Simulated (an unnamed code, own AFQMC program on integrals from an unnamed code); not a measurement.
# Ge₂H₄ (singlet): quantum Monte Carlo beside coupled cluster at distance Ge1–Ge2 = 4.904 Å, 6-31G

Aim: compute Ge₂H₄ (singlet) with auxiliary-field quantum Monte Carlo on the same integrals as coupled cluster, and set the energies side by side.

Program: unnamed code, Gaussian basis, and an in-house AFQMC program on its integrals; all values are calculated. Level of theory: 6-31G, frozen cores. These are calculated values, not measurements.

The runs, in order: PBE (unrestricted); r2SCAN (unrestricted); PBE0 (unrestricted); B3LYP (unrestricted); wB97M-V (unrestricted); B2PLYP (unrestricted); CCSD(T) on RHF; Phaseless AFQMC, single-determinant trial on RHF; UHF; CCSD(T) on UHF; Phaseless AFQMC, CISD trial on UHF; Phaseless AFQMC, single-determinant trial on UHF.

5 further runs of the same task are left out: 5 that didn't finish.

## (1) What is computed

The geometry derives from a PBE0/def2-TZVP stationary point (not a proven minimum). One bond is set to the value named and the two fragments are kept rigid. No spin-orbit coupling is included. The filled d shell of Ge may be among the frozen orbitals whatever the setting's name suggests; the logs give the count.

6 atoms, charge 0, spin multiplicity 1.

Atoms are counted from 1 here; the program's logs count them from 0.

Bond lengths: Ge1–H3 1.539 Å, Ge1–H4 1.539 Å, Ge2–H5 1.539 Å, Ge2–H6 1.539 Å. Angles: H3–Ge1–H4 109.5°, H5–Ge2–H6 109.5°.

## (2) PBE (unrestricted)

The input, in.yaml:

```yaml
crystal:
  periodic: [false, false, false]
  atoms:
    - {symbol: Ge, position_ang: [-0.105001, 0.000000, 2.449751]}
    - {symbol: Ge, position_ang: [0.105001, 0.000000, -2.449751]}
    - {symbol: H, position_ang: [0.419118, -1.257455, 3.166524]}
    - {symbol: H, position_ang: [0.419118, 1.257455, 3.166524]}
    - {symbol: H, position_ang: [-0.419118, -1.257455, -3.166524]}
    - {symbol: H, position_ang: [-0.419118, 1.257455, -3.166524]}
basis:
  gaussian: {orbitals: 6-31G}
magnetization: {spin_polarized: true, initial_magnetization: 0}
hamiltonian: {xc: {name: PBE}}
output: {orbitals: {seedname: orbitals}}
```

Launch:

```sh
> dft run in.yaml --threads 1 --pin off --events-out ev --progress --plain --max-ram 1382MiB
```

Log:

```text
Functional definition: PBE
  name "PBE"
  cite "Perdew, Burke & Ernzerhof, Phys. Rev. Lett. 77, 3865 (1996) doi:10.1103/PhysRevLett.77.3865"
  parent pbe
  parameter kappa = 0.804
  parameter beta = 0.06672455060314922
  exchange = pbe_x(kappa = kappa, mu = beta*pi^2/3)
  correlation = pbe_c(beta = beta)
629 factors; integrals over basis functions are off by at most 5.1e-4 eV
mean field evaluation 1: about -113059.6613 eV, gradient 1.2e1 eV
mean field evaluation 2: about -113060.1945 eV, gradient 8.8e0 eV
mean field evaluation 4: about -113060.4157 eV, gradient 2.2e-1 eV
mean field evaluation 8: about -113060.4094 eV, gradient 2.3e-2 eV
mean field evaluation 16: about -113059.2652 eV, gradient 2.6e0 eV
mean field evaluation 32: about -113054.7954 eV, gradient 6.7e0 eV
mean field evaluation 64: about -113051.7456 eV, gradient 8.5e0 eV
mean field -113060.40942040 eV, -4154.8934111018 hartree, gradient 6.9e-6 eV, S^2 0.000000; 5 other end points of the search recorded, 0 dependent functions left out
reference -113060.40946943 eV, -4154.8934129036 hartree; 34, 34 occupied and 32, 32 virtual orbitals, 629 factors
Total energy: -113060.40946943 eV, -4154.8934129036 hartree
```

It took 5.5 s on 1 thread of Arm Neoverse V2, shared host.

From the report: ⟨S²⟩ of the determinant 0.000 (pure singlet: 0.00).

## (3) r2SCAN (unrestricted)

in.yaml, as its differences from that of step 2:

```diff
@@ -12,3 +12,2 @@
 magnetization: {spin_polarized: true, initial_magnetization: 0}
-hamiltonian: {xc: {name: PBE}}
-output: {orbitals: {seedname: orbitals}}
+hamiltonian: {xc: {name: r2SCAN}}
```

Launched as before.

Log, cut to the lines that bear on the results:

```text
Functional definition: r2SCAN
  name "r2SCAN"
  cite "Furness, Kaplan, Ning, Perdew & Sun, J. Phys. Chem. Lett. 11, 8208 (2020) doi:10.1021/acs.jpclett.0c02405"
  cite "Furness, Kaplan, Ning, Perdew & Sun, J. Phys. Chem. Lett. 11, 9248 (2020) doi:10.1021/acs.jpclett.0c03077"
  parent r2scan
[...]
629 factors; integrals over basis functions are off by at most 5.1e-4 eV
[...]
mean field -113076.68389002 eV, -4155.4914868291 hartree, gradient 2.0e-5 eV, S^2 0.485834; 10 other end points of the search recorded, 0 dependent functions left out
reference -113076.68390949 eV, -4155.4914875444 hartree; 34, 34 occupied and 32, 32 virtual orbitals, 629 factors
Total energy: -113076.68390949 eV, -4155.4914875444 hartree
```

It took 20 s on 1 thread of Arm Neoverse V2, shared host.

From the report: ⟨S²⟩ of the determinant 0.486 (pure singlet: 0.00).

## (4) PBE0 (unrestricted)

in.yaml, as its differences from that of step 3:

```diff
@@ -12,2 +12,3 @@
 magnetization: {spin_polarized: true, initial_magnetization: 0}
-hamiltonian: {xc: {name: r2SCAN}}
+hamiltonian: {xc: {name: PBE0}}
+output: {orbitals: {seedname: orbitals}}
```

Same command.

Log, cut to the lines that bear on the results:

```text
Functional definition: PBE0
  name "PBE0"
  cite "Adamo & Barone, J. Chem. Phys. 110, 6158 (1999) doi:10.1063/1.478522"
  cite "Perdew, Burke & Ernzerhof, Phys. Rev. Lett. 77, 3865 (1996) doi:10.1103/PhysRevLett.77.3865"
  parent pbe
[...]
629 factors; integrals over basis functions are off by at most 5.1e-4 eV
[...]
mean field -113063.72847679 eV, -4155.0153841742 hartree, gradient 3.6e-6 eV, S^2 0.156289; 7 other end points of the search recorded, 0 dependent functions left out
reference -113063.72851482 eV, -4155.0153855718 hartree; 34, 34 occupied and 32, 32 virtual orbitals, 629 factors
Total energy: -113063.72851482 eV, -4155.0153855718 hartree
```

Wall time 16 s (1 thread of Arm Neoverse V2, shared host).

From the report: ⟨S²⟩ of the determinant 0.156 (pure singlet: 0.00).

## (5) B3LYP (unrestricted)

in.yaml, as its differences from that of step 4:

```diff
@@ -12,3 +12,2 @@
 magnetization: {spin_polarized: true, initial_magnetization: 0}
-hamiltonian: {xc: {name: PBE0}}
-output: {orbitals: {seedname: orbitals}}
+hamiltonian: {xc: {name: B3LYP}}
```

Launched as before.

Log, cut to the lines that bear on the results:

```text
Functional definition: B3LYP
  name "B3LYP"
  cite "Stephens, Devlin, Chabalowski & Frisch, J. Phys. Chem. 98, 11623 (1994) doi:10.1021/j100096a001"
  cite "Becke, Phys. Rev. A 38, 3098 (1988) doi:10.1103/PhysRevA.38.3098"
  cite "Lee, Yang & Parr, Phys. Rev. B 37, 785 (1988) doi:10.1103/PhysRevB.37.785"
  cite "Vosko, Wilk & Nusair, Can. J. Phys. 58, 1200 (1980) doi:10.1139/p80-159"
[...]
629 factors; integrals over basis functions are off by at most 5.1e-4 eV
[...]
mean field -113081.03986521 eV, -4155.6515659647 hartree, gradient 2.2e-6 eV, S^2 0.000000; 2 other end points of the search recorded, 0 dependent functions left out
reference -113081.04015400 eV, -4155.6515765776 hartree; 34, 34 occupied and 32, 32 virtual orbitals, 629 factors
Total energy: -113081.04015400 eV, -4155.6515765776 hartree
```

Wall time 4 s (1 thread of Arm Neoverse V2, shared host).

From the report: ⟨S²⟩ of the determinant 0.000 (pure singlet: 0.00).

## (6) wB97M-V (unrestricted)

in.yaml, as its differences from that of step 5:

```diff
@@ -12,2 +12,3 @@
 magnetization: {spin_polarized: true, initial_magnetization: 0}
-hamiltonian: {xc: {name: B3LYP}}
+hamiltonian: {xc: {name: wB97M-V}}
+output: {orbitals: {seedname: orbitals}}
```

Launched as before.

Log, cut to the lines that bear on the results:

```text
Functional definition: wB97M-V
  name "wB97M-V"
  cite "Mardirossian & Head-Gordon, J. Chem. Phys. 144, 214110 (2016) doi:10.1063/1.4952647"
  cite "Becke, J. Chem. Phys. 107, 8554 (1997) doi:10.1063/1.475007"
  cite "Vydrov & Van Voorhis, J. Chem. Phys. 133, 244103 (2010) doi:10.1063/1.3521275"
  # Of w^i u^j: cxij and so on, Table III.
[...]
  gx(w, u) = 1 - cx + cx01*u + cx10*w
  gss(w, u) = css00 + css04*u^4 + css10*w + css20*w^2 + css43*w^4*u^3
  gos(w, u) = cos00 + cos10*w + (cos20 + cos21*u)*w^2 + (cos60 + cos61*u)*w^6
[...]
      + integral(e_c_pw_mod_opposite_spin*gos(b97_w_opposite, b97_u_opposite)) + vv10(b, c)
629 factors; integrals over basis functions are off by at most 5.1e-4 eV
178 factors; integrals over basis functions are off by at most 3.0e-5 eV
[...]
mean field -113071.53790970 eV, -4155.3023755403 hartree, gradient 3.8e-6 eV, S^2 0.000000; 2 other end points of the search recorded, 0 dependent functions left out
reference -113071.53796647 eV, -4155.3023776266 hartree; 34, 34 occupied and 32, 32 virtual orbitals, 629 factors
Total energy: -113071.53796647 eV, -4155.3023776266 hartree
```

Run time: 17 s. Hardware: 1 thread of Arm Neoverse V2, shared host; peak memory 0.33 GiB.

From the report: ⟨S²⟩ of the determinant 0.000 (pure singlet: 0.00).

## (7) B2PLYP (unrestricted)

in.yaml, as its differences from that of step 6:

```diff
@@ -12,3 +12,3 @@
 magnetization: {spin_polarized: true, initial_magnetization: 0}
-hamiltonian: {xc: {name: wB97M-V}}
-output: {orbitals: {seedname: orbitals}}
+hamiltonian: {xc: {name: B2PLYP}}
+correlation: {electrons: outside_noble_gas}
```

Same command.

Log, cut to the lines that bear on the results:

```text
Functional definition: B2PLYP
  name "B2PLYP"
  cite "Grimme, J. Chem. Phys. 124, 034108 (2006) doi:10.1063/1.2148954"
  cite "Becke, Phys. Rev. A 38, 3098 (1988) doi:10.1103/PhysRevA.38.3098"
  cite "Lee, Yang & Parr, Phys. Rev. B 37, 785 (1988) doi:10.1103/PhysRevB.37.785"
[...]
629 factors; integrals over basis functions are off by at most 5.1e-4 eV
[...]
mean field -113053.98426295 eV, -4154.6572909207 hartree, gradient 1.5e-6 eV, S^2 0.264759; 7 other end points of the search recorded, 0 dependent functions left out
28 core orbitals not correlated: weight in the atoms' cores, before any rotation towards them, 0.997 or more for the frozen orbitals, at most 0.002 for the correlated occupied ones
reference -113053.98444667 eV, -4154.6572976721 hartree; 6, 6 occupied and 32, 32 virtual orbitals, 629 factors
second order -3.04495859 eV of doubles, -0.00000000 eV of singles
Total energy: -113054.80658549 eV, -4154.6875107165 hartree
```

Wall time 13 s (1 thread of Arm Neoverse V2, shared host).

From the report: ⟨S²⟩ of the determinant 0.265 (pure singlet: 0.00).

## (8) CCSD(T) on RHF

in.yaml, as its differences from that of step 7:

```diff
@@ -11,4 +11,3 @@
   gaussian: {orbitals: 6-31G}
-magnetization: {spin_polarized: true, initial_magnetization: 0}
-hamiltonian: {xc: {name: B2PLYP}}
-correlation: {electrons: outside_noble_gas}
+magnetization: {spin_polarized: false}
+correlation: {method: ccsd_t, electrons: outside_noble_gas, hamiltonian_folder: ham}
```

Launched as before.

Log, cut to the lines that bear on the results:

```text
Functional definition: HF
  name "HF"
  cite "Fock, Z. Phys. 61, 126 (1930) doi:10.1007/BF01340294"
  parent pbe
[...]
629 factors; integrals over basis functions are off by at most 5.1e-4 eV
[...]
mean field -112988.10955889 eV, -4152.2364401979 hartree, gradient 2.5e-6 eV, S^2 0.000000; 0 other end points of the search recorded, 0 dependent functions left out; unrestricted orbitals would lower it
28 core orbitals not correlated: weight in the atoms' cores, before any rotation towards them, 0.998 or more for the frozen orbitals, at most 0.001 for the correlated occupied ones
reference -112988.10955889 eV, -4152.2364401979 hartree; 6, 6 occupied and 32, 32 virtual orbitals, 629 factors
second order -2.43525535 eV of doubles, -0.00000000 eV of singles
cycle   1  -3.08055886 eV  change   -6.5e-1 eV  update   7.9e-2
[...]
cycle  13  -3.46098644 eV  change   -6.4e-6 eV  update   8.8e-6
perturbative correction -0.03729468 eV, -0.0013705541 hartree
Total energy: -112991.60784001 eV, -4152.3649996577 hartree
```

Run time: 1.4 s. Hardware: 1 thread of Arm Neoverse V2, shared host.

From the report: correlation -3.4983 eV; T1 0.011; largest double amplitude 0.06.

This run also writes the integrals to the folder ham.

## (9) Phaseless AFQMC, single-determinant trial on RHF

It reads the integrals that the CCSD(T) run on this determinant wrote.

Launch:

```sh
> afqmc ham --method phaseless --trial hf --walkers 120 --populations 1 --least-time 40 --time-step 0.005 --steps-per-block 20 --equilibration-blocks 160 --max-blocks 600 --target-error 0.00252 --factor-cut 1e-05 --seed 3183 --taylor-order 6
```

Log:

```text
orbitals 38  electrons 6 6  factors 301 of 629
reference energy -4152.23644020 Eh
CCSD correlation -0.12718859 Eh in 15 cycles, weight of the determinant in the CISD state 0.8833
energy of the start -4152.236440 Eh
 block  time / (1/Eh)  mean weight  energy / Eh
     1     0.100  0.9995  -4152.254877
     2     0.200  1.0005  -4152.268294
     3     0.300  1.0014  -4152.279325
     4     0.400  1.0011  -4152.292483
     5     0.500  1.0010  -4152.299603
     6     0.600  0.9998  -4152.310591
     7     0.700  1.0011  -4152.316929
     8     0.800  1.0005  -4152.322999
     9     0.900  0.9996  -4152.327228
    10     1.000  1.0003  -4152.329411
    15     1.500  1.0009  -4152.334453
    29     2.900  1.0001  -4152.353530
    43     4.300  1.0007  -4152.360652
    57     5.700  1.0011  -4152.347853
    71     7.100  0.9998  -4152.371311
    85     8.500  0.9997  -4152.373583
    99     9.900  0.9998  -4152.372726
   113    11.300  0.9997  -4152.369529
   127    12.700  1.0005  -4152.354926
   141    14.100  1.0004  -4152.377659
   155    15.500  0.9983  -4152.363619
   169    16.900  0.9989  -4152.356828
   183    18.300  1.0012  -4152.370560
   197    19.700  0.9997  -4152.392003
   211    21.100  1.0006  -4152.387953
   225    22.500  0.9998  -4152.371012
   239    23.900  0.9991  -4152.370340
   253    25.300  0.9998  -4152.362984
   267    26.700  0.9998  -4152.357136
   281    28.100  1.0005  -4152.372666
   295    29.500  1.0010  -4152.364874
   309    30.900  1.0007  -4152.361118
   323    32.300  1.0021  -4152.385206
   337    33.700  0.9996  -4152.362306
   351    35.100  1.0009  -4152.370332
   365    36.500  1.0000  -4152.375130
   379    37.900  0.9995  -4152.354725
   393    39.300  1.0011  -4152.359610
   407    40.700  1.0006  -4152.359963
   421    42.100  0.9992  -4152.365642
   435    43.500  1.0008  -4152.372926
   449    44.900  0.9995  -4152.383249
   463    46.300  1.0006  -4152.387524
   477    47.700  0.9995  -4152.366476
   491    49.100  0.9996  -4152.380175
   505    50.500  0.9994  -4152.385859
   519    51.900  1.0016  -4152.381957
   533    53.300  0.9998  -4152.368602
   547    54.700  1.0005  -4152.362707
blocks merged  error / Eh  count
     1  0.000655  400
     2  0.000860  200
     4  0.001134  100
     8  0.001497  50
    16  0.001865  25
    32  0.002378  12
energy -4152.371453 +/- 0.001865 Eh
```

Energy -112991.7835 ± 0.0507 eV. Caveats: constraint bias not in the error. The error still grows with block length (0.0407 to 0.0647 eV), so the bar may be too small.

[end of part 1 of 2]
